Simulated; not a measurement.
# GaHCl₂ (singlet): from a generated start to a stationary point

Where does this start of GaHCl₂ (singlet) end when it is relaxed?

Method: RKS PBE0/def2-TZVP; program: unnamed code, Gaussian basis.

**1. Where the work starts**

4 atoms, charge 0, spin multiplicity 1.

Atoms are counted from 1 here; the program's logs count them from 0.

Bond lengths: Cl1–Ga2 2.083 Å, Ga2–Cl3 2.083 Å, Ga2–H4 1.553 Å. Angles: Cl1–Ga2–Cl3 119.2°, Cl1–Ga2–H4 120.4°, Cl3–Ga2–H4 120.4°.

Coordinates:

```xyz
4
charge 0, multiplicity 1
Cl   -1.7987   -0.5305   -0.0050
Ga    0.0019    0.5162    0.0044
Cl    1.7948   -0.5435   -0.0040
H     0.0075    2.0693    0.0174
```

The start was built by rule and, where that kept it together, relaxed with GFN2-xTB. Sticks and bond lists go by distance. No spin-orbit coupling is included. 

**2. Relaxation**

The input, in.yaml:

```yaml
crystal:
  periodic: [false, false, false]
  atoms:
    - {symbol: Cl, position_ang: [-1.798715, -0.530485, -0.005021]}
    - {symbol: Ga, position_ang: [0.001871, 0.516199, 0.004351]}
    - {symbol: Cl, position_ang: [1.794821, -0.543521, -0.004032]}
    - {symbol: H, position_ang: [0.007502, 2.069327, 0.017442]}
basis:
  gaussian: {orbitals: def2-TZVP}
hamiltonian: {xc: pbe0}
relax: {f_tol: 0.004, max_steps: 80}
```

The run is started by

```console
dft run in.yaml --threads 1 --pin off --events-out ev --progress --plain --max-ram 2176MiB
```

What it wrote:

```text
Functional definition: PBE0
  name "PBE0"
  cite "Adamo & Barone, J. Chem. Phys. 110, 6158 (1999) doi:10.1063/1.478522"
  cite "Perdew, Burke & Ernzerhof, Phys. Rev. Lett. 77, 3865 (1996) doi:10.1103/PhysRevLett.77.3865"
  parent pbe
  parameter a = 0.25
  parameter kappa = 0.804
  parameter beta = 0.06672455060314922
  exchange = (1 - a)*pbe_x(kappa = kappa, mu = beta*pi^2/3) + a*exact_x
  correlation = pbe_c(beta = beta)
993 factors; their error is unknown
mean field evaluation 1: about -77426.7481 eV, gradient 2.8e1 eV
mean field evaluation 2: about -77426.1787 eV, gradient 3.8e1 eV
mean field evaluation 4: about -77427.8869 eV, gradient 6.5e-1 eV
mean field evaluation 8: about -77428.1494 eV, gradient 1.4e-1 eV
mean field evaluation 16: about -77428.1494 eV, gradient 1.5e-5 eV
mean field -77428.14939043 eV, -2845.4320074136 hartree, gradient 1.5e-5 eV, S^2 0.000000; 0 other end points of the search recorded, 0 dependent functions left out
the calculation of the forces begins
reference -77428.14941698 eV, -2845.4320083892 hartree; 33, 33 occupied and 95, 95 virtual orbitals, 993 factors
relax step   1: F+E_penalty+E_count = -77428.14939043 eV  Δ(F+E_penalty+E_count) = +0.000e0 eV  max|allowed force component| = 1.095e0 eV/Å  Δτ_max = 0.0000 Å  (26 SCF iters, accepted)
these checks for a lower state are left out or cut short: starts, cluster_reference, orbital_swaps, neighbouring_geometries, increment
993 factors; their error is unknown
mean field -77428.19382320 eV, -2845.4336402877 hartree, gradient 6.3e-5 eV, S^2 0.000000; 0 other end points of the search recorded, 0 dependent functions left out
the calculation of the forces begins
reference -77428.19384991 eV, -2845.4336412694 hartree; 33, 33 occupied and 95, 95 virtual orbitals, 993 factors
relax step   2: F+E_penalty+E_count = -77428.19382320 eV  Δ(F+E_penalty+E_count) = -4.443e-2 eV  max|allowed force component| = 1.128e-1 eV/Å  Δτ_max = 0.0363 Å  (26 SCF iters, accepted)
these checks for a lower state are left out or cut short: starts, cluster_reference, orbital_swaps, neighbouring_geometries, increment
993 factors; their error is unknown
mean field -77428.19433784 eV, -2845.4336592004 hartree, gradient 4.3e-5 eV, S^2 0.000000; 0 other end points of the search recorded, 0 dependent functions left out
the calculation of the forces begins
reference -77428.19436454 eV, -2845.4336601819 hartree; 33, 33 occupied and 95, 95 virtual orbitals, 993 factors
relax step   3: F+E_penalty+E_count = -77428.19433784 eV  Δ(F+E_penalty+E_count) = -5.146e-4 eV  max|allowed force component| = 1.165e-2 eV/Å  Δτ_max = 0.0119 Å  (27 SCF iters, accepted)
these checks for a lower state are left out or cut short: starts, cluster_reference, orbital_swaps, neighbouring_geometries, increment
993 factors; their error is unknown
mean field evaluation 32: about -77428.1944 eV, gradient 5.5e-5 eV
mean field -77428.19435161 eV, -2845.4336597064 hartree, gradient 5.5e-5 eV, S^2 0.000000; 0 other end points of the search recorded, 0 dependent functions left out
the calculation of the forces begins
reference -77428.19437831 eV, -2845.4336606879 hartree; 33, 33 occupied and 95, 95 virtual orbitals, 993 factors
relax step   4: F+E_penalty+E_count = -77428.19435161 eV  Δ(F+E_penalty+E_count) = -1.377e-5 eV  max|allowed force component| = 1.944e-3 eV/Å  Δτ_max = 0.0019 Å  (20 SCF iters, accepted)
993 factors; their error is unknown
mean field -77428.19435161 eV, -2845.4336597064 hartree, gradient 5.5e-5 eV, S^2 0.000000; 1 other end points of the search recorded, 0 dependent functions left out
the calculation of the forces begins
reference -77428.19437831 eV, -2845.4336606879 hartree; 33, 33 occupied and 95, 95 virtual orbitals, 993 factors
Total energy: -77428.19437831 eV, -2845.4336606879 hartree
Atom 0 at    -1.800582    -0.571167    -0.005364 Å, force     0.000212    -0.000116    -0.000001 eV/Å
Atom 1 at     0.002033     0.560897     0.004728 Å, force    -0.000006    -0.001713    -0.000014 eV/Å
Atom 2 at     1.796393    -0.584215    -0.004374 Å, force    -0.000213    -0.000115    -0.000001 eV/Å
Atom 3 at     0.007635     2.106006     0.017751 Å, force     0.000007     0.001944     0.000016 eV/Å
Dipole moment:     0.001287     0.354918     0.002992 e Å
```

It took 13 s on 1 thread of Intel Xeon Platinum 8488C, shared host; peak memory 0.3 GiB.

The steps of the relaxation:

```csv
step,energy from step 1 (eV),largest force component (eV/Å)
1,0.0000,1.0945
2,-0.0444,0.1128
3,-0.0449,0.0116
4,-0.0450,0.0019
```

Close pairs (by a distance rule), those that changed most:

```csv
bond,before (Å),after (Å),change (Å)
Cl1–Ga2,2.083,2.129,+0.046
Ga2–Cl3,2.083,2.129,+0.046
Ga2–H4,1.553,1.545,-0.008
```

Mulliken charges at the end point, from the report:

```csv
atom,value (e)
Cl1,-0.25
Ga2,0.54
Cl3,-0.25
H4,-0.03
```

At the end: Bond lengths: Cl1–Ga2 2.129 Å, Ga2–Cl3 2.129 Å, Ga2–H4 1.545 Å. Angles: Cl1–Ga2–Cl3 115.3°, Cl1–Ga2–H4 122.3°, Cl3–Ga2–H4 122.3°.

**3. What came out**

| quantity | value |
| --- | --- |
| steps | 4 |
| energy gained | 0.045 eV |
| shift from the start (rms) | 0.041 Å |
| total energy | -77428.1944 eV |
| dipole moment | 1.70 D |

**Reading.** The bonds of the start are those of the end. Cl1–Ga2 went from 2.083 to 2.129 Å. No vibrations were run, so this is a stationary point, not a proven minimum, and this spin need not be the ground state's.
